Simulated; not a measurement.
# HBrCl (doublet): one geometry, many settings at distance Cl1–H2 along a hydrogen transfer = 1.189 Å, part 2 of 2

Gaussian basis; the settings change from run to run. The steps go on from the part before.

## 6. MP2 on ROHF/cc-pVDZ

File in.yaml:

```yaml
crystal:
  periodic: [false, false, false]
  atoms:
    - {symbol: Cl, position_ang: [0.000000, 0.000000, -1.448667]}
    - {symbol: H, position_ang: [0.000000, 0.000000, -0.259667]}
    - {symbol: Br, position_ang: [0.000000, 0.000000, 1.708333]}
basis:
  gaussian: {orbitals: cc-pVDZ}
magnetization: {spin_polarized: false, initial_magnetization: 1}
hamiltonian: {pseudopotentials: {relativity: scalar}}
correlation: {method: mp2, electrons: outside_noble_gas}
scf: {lower_state_search: off}
output: {forces: true}
```

Launch:

```
$ dft run in.yaml --threads 1 --pin off --events-out ev --progress --plain --max-ram 2393MiB
```

Output:

```text
Functional definition: HF
  name "HF"
  cite "Fock, Z. Phys. 61, 126 (1930) doi:10.1007/BF01340294"
  parent pbe
  exchange = exact_x
  correlation = 0
these checks for a lower state are left out or cut short: starts, cluster_reference, orbital_swaps, neighbouring_geometries, increment
556 factors; integrals over basis functions are off by at most 1.5e-3 eV
mean field evaluation 1: about -83220.5188 eV, gradient 1.1e1 eV
mean field evaluation 2: about -83220.5201 eV, gradient 1.1e1 eV
mean field evaluation 4: about -83221.2567 eV, gradient 1.2e0 eV
mean field evaluation 8: about -83221.2645 eV, gradient 4.3e-4 eV
mean field evaluation 16: about -83221.2663 eV, gradient 3.2e-1 eV
mean field evaluation 32: about -83221.2730 eV, gradient 2.5e-1 eV
mean field -83221.30435099 eV, -3058.3265254726 hartree, gradient 2.8e-8 eV, S^2 0.750000; 2 other end points of the search recorded, 0 dependent functions left out
19 core orbitals not correlated: weight in the atoms' cores, before any rotation towards them, 1.000 or more for the frozen orbitals, at most 0.000 for the correlated occupied ones
reference -83221.30435099 eV, -3058.3265254726 hartree; 8, 7 occupied and 23, 24 virtual orbitals, 556 factors
second order -6.68895965 eV of doubles, -0.06534492 eV of singles
the calculation of the forces begins
Total energy: -83228.05865556 eV, -3058.5747415874 hartree
Relativity: scalar
Atom 0 at     0.000000     0.000000    -1.448667 Å, force     0.000000     0.000000    -5.404144 eV/Å
Atom 1 at     0.000000     0.000000    -0.259667 Å, force    -0.000000    -0.000000     3.648162 eV/Å
Atom 2 at     0.000000     0.000000     1.708333 Å, force     0.000000     0.000000     1.755982 eV/Å
Dipole moment:     0.000000     0.000000     0.454586 e Å
Checks for a lower state left out: starts, cluster_reference, orbital_swaps, neighbouring_geometries, increment
```

Run time: 2.7 s. Hardware: 1 thread of Arm Neoverse V1, shared host.

## 7. CASSCF(1,6)/cc-pVDZ

Edit in.yaml of step 6 so:

```diff
@@ -9,5 +9,2 @@
 magnetization: {spin_polarized: false, initial_magnetization: 1}
-hamiltonian: {pseudopotentials: {relativity: scalar}}
-correlation: {method: mp2, electrons: outside_noble_gas}
-scf: {lower_state_search: off}
-output: {forces: true}
+correlation: {active_space: {window: {electrons: 1, orbitals: 6}}}
```

Same command.

Output:

```text
Functional definition: HF
  name "HF"
  cite "Fock, Z. Phys. 61, 126 (1930) doi:10.1007/BF01340294"
  parent pbe
  exchange = exact_x
  correlation = 0
559 factors; integrals over basis functions are off by at most 1.5e-3 eV
mean field evaluation 1: about -82515.7259 eV, gradient 1.1e1 eV
mean field evaluation 2: about -82515.7269 eV, gradient 1.1e1 eV
mean field evaluation 4: about -82516.4619 eV, gradient 1.2e0 eV
mean field evaluation 8: about -82516.4702 eV, gradient 2.8e-4 eV
mean field evaluation 16: about -82516.4716 eV, gradient 3.2e-1 eV
mean field evaluation 32: about -82516.4753 eV, gradient 1.4e-1 eV
mean field evaluation 64: about -82514.0393 eV, gradient 2.1e1 eV
mean field evaluation 96: about -82516.4715 eV, gradient 1.9e0 eV
mean field -82516.50543291 eV, -3032.4256429630 hartree, gradient 8.2e-6 eV, S^2 0.750000; 11 other end points of the search recorded, 0 dependent functions left out
reference -82516.50543291 eV, -3032.4256429630 hartree; 27, 26 occupied and 23, 24 virtual orbitals, 559 factors
state -82516.50543291 eV, -3032.4256429630 hartree
Total energy: -82516.50543291 eV, -3032.4256429630 hartree
```

Wall time 9 s (1 thread of Arm Neoverse V1, shared host).

From the report: 6 determinants; active occupations 1.00, 0.00, 0.00, 0.00, 0.00, 0.00. With so small a space the active step adds no correlation: the energy is the mean field's.

## 8. CCSD/def2-SVP

Edit in.yaml of step 7 so:

```diff
@@ -7,4 +7,6 @@
 basis:
-  gaussian: {orbitals: cc-pVDZ}
+  gaussian: {orbitals: def2-SVP}
 magnetization: {spin_polarized: false, initial_magnetization: 1}
-correlation: {active_space: {window: {electrons: 1, orbitals: 6}}}
+hamiltonian: {xc: {name: r2SCAN}}
+correlation: {method: ccsd, electrons: outside_noble_gas}
+output: {forces: true}
```

Launched as before.

Output:

```text
Functional definition: r2SCAN
  name "r2SCAN"
  cite "Furness, Kaplan, Ning, Perdew & Sun, J. Phys. Chem. Lett. 11, 8208 (2020) doi:10.1021/acs.jpclett.0c02405"
  cite "Furness, Kaplan, Ning, Perdew & Sun, J. Phys. Chem. Lett. 11, 9248 (2020) doi:10.1021/acs.jpclett.0c03077"
  parent r2scan
  parameter k0 = 0.174
  parameter k1 = 0.065
  parameter a1 = 4.9479
  exchange = r2scan_x(k0 = k0, k1 = k1, a1 = a1)
  correlation = r2scan_c
519 factors; integrals over basis functions are off by at most 1.5e-3 eV
mean field evaluation 1: about -82569.7756 eV, gradient 1.2e1 eV
mean field evaluation 2: about -82569.7750 eV, gradient 1.2e1 eV
mean field evaluation 4: about -82569.7847 eV, gradient 9.0e0 eV
mean field evaluation 8: about -82570.1095 eV, gradient 2.1e0 eV
mean field evaluation 16: about -82570.1226 eV, gradient 3.6e-4 eV
mean field evaluation 32: about -82570.1226 eV, gradient 2.6e-6 eV
mean field evaluation 64: about -82570.1023 eV, gradient 6.9e-6 eV
mean field evaluation 96: about -82570.1223 eV, gradient 3.3e-1 eV
mean field evaluation 128: about -82570.0996 eV, gradient 2.4e0 eV
mean field evaluation 160: about -82569.9207 eV, gradient 7.6e-1 eV
mean field evaluation 192: about -82570.1200 eV, gradient 2.3e-2 eV
mean field -82570.12255602 eV, -3034.3960358945 hartree, gradient 4.1e-8 eV, S^2 0.750000; 14 other end points of the search recorded, 0 dependent functions left out
mean field evaluation 224: about -82504.7191 eV, gradient 2.4e-4 eV
mean field evaluation 256: about -82504.7150 eV, gradient 8.6e-1 eV
mean field evaluation 288: about -82504.7160 eV, gradient 4.8e-1 eV
19 core orbitals not correlated: weight in the atoms' cores, before any rotation towards them, 1.000 or more for the frozen orbitals, at most 0.000 for the correlated occupied ones
reference -82503.85738333 eV, -3031.9608357142 hartree; 8, 7 occupied and 28, 29 virtual orbitals, 519 factors
second order -7.13745947 eV of doubles, -0.40377132 eV of singles
cycle   1  -7.95456770 eV  change   -4.1e-1 eV  update   5.8e-2
cycle   2  -8.06416071 eV  change   -1.1e-1 eV  update   5.2e-2
cycle   3  -8.20940901 eV  change   -1.5e-1 eV  update   3.1e-2
cycle   4  -8.23609083 eV  change   -2.7e-2 eV  update   1.7e-2
cycle   5  -8.24128019 eV  change   -5.2e-3 eV  update   4.0e-3
cycle   6  -8.24120277 eV  change    7.7e-5 eV  update   7.6e-4
cycle   7  -8.24155772 eV  change   -3.5e-4 eV  update   2.0e-4
cycle   8  -8.24153211 eV  change    2.6e-5 eV  update   5.4e-5
cycle   9  -8.24151724 eV  change    1.5e-5 eV  update   1.6e-5
cycle  10  -8.24152045 eV  change   -3.2e-6 eV  update   4.1e-6
cycle  11  -8.24152011 eV  change    3.4e-7 eV  update   1.1e-6
cycle  12  -8.24152008 eV  change    3.0e-8 eV  update   3.2e-7
cycle  13  -8.24152017 eV  change   -8.9e-8 eV  update   1.1e-7
cycle  14  -8.24152022 eV  change   -4.8e-8 eV  update   3.7e-8
cycle  15  -8.24152022 eV  change    1.6e-9 eV  update   1.7e-8
cycle  16  -8.24152021 eV  change    1.9e-9 eV  update   1.1e-8
cycle  17  -8.24152021 eV  change    4.2e-9 eV  update   8.4e-9
cycle  18  -8.24152021 eV  change  -9.6e-10 eV  update   6.7e-9
cycle  19  -8.24152021 eV  change  -4.7e-10 eV  update   5.4e-9
cycle  20  -8.24152021 eV  change   8.2e-10 eV  update   5.4e-9
cycle  21  -8.24152021 eV  change   -1.2e-9 eV  update   4.6e-9
cycle  22  -8.24152021 eV  change    1.3e-9 eV  update   4.7e-9
cycle  23  -8.24152021 eV  change   -1.2e-9 eV  update   4.2e-9
the calculation of the forces begins
the multipliers restart with 30 DIIS vectors
Total energy: -82512.09890354 eV, -3032.2637059957 hartree
Atom 0 at     0.000000     0.000000    -1.448667 Å, force    -0.000000     0.000000    -4.997425 eV/Å
Atom 1 at     0.000000     0.000000    -0.259667 Å, force     0.000000    -0.000000     3.005702 eV/Å
Atom 2 at     0.000000     0.000000     1.708333 Å, force    -0.000000     0.000000     1.991723 eV/Å
Dipole moment:     0.000000     0.000000     0.450613 e Å
```

Run time: 80 s. Hardware: 1 thread of Arm Neoverse V1, shared host.

From the report: correlation -8.2415 eV; T1 0.052; largest double amplitude 0.05. The orbitals are Kohn-Sham ones, so correlation energy and T1 don't compare with those on Hartree-Fock orbitals.

## 9. All runs side by side

Where basis and cores are those of an earlier UCCSDT(Q)/cc-pVDZ run (-82524.1684 eV), and the state is the same kind, the miss against it is given.

| level | correlated | functions | energy (eV) | from UCCSDT(Q) (meV) | time |
| --- | --- | --- | --- | --- | --- |
| NEVPT2(1,2)/STO-3G (relativity set) | all | 28 | -82321.3009 |  | 1.1 s |
| BCCD on UHF/6-31G* | valence | 56 | -82518.8462 |  | 13 s |
| BCCD on UHF/def2-mTZVP | outside noble gas | 61 | -82524.9410 |  | 13 s |
| CCSD(T) on UHF/6-31G* | valence | 56 | -82519.0104 |  | 43 s |
| MP2 on ROHF/cc-pVDZ (relativity set) | outside noble gas | 50 | -83228.0587 |  | 2.7 s |
| CASSCF(1,6)/cc-pVDZ |  | 50 | -82516.5054 | 7662.9 | 9 s |
| CCSD/def2-SVP (on r2SCAN orbitals) | outside noble gas | 55 | -82512.0989 |  | 80 s |

## 10. Summary of results

The summary covers parts 1 to 2.

| quantity | value |
| --- | --- |
| runs | 7 |
| quickest | NEVPT2(1,2)/STO-3G (relativity set), 1.1 s |
| slowest | CCSD/def2-SVP (on r2SCAN orbitals), 80 s |

What this shows: Total energies in different bases, with other cores or another treatment of relativity can't be set against each other. CCSD/def2-SVP (on r2SCAN orbitals) took 73 times as long as NEVPT2(1,2)/STO-3G (relativity set); the jobs differ in more than the method. Hartree-Fock, CASSCF and CASCI lack dynamic correlation by design.
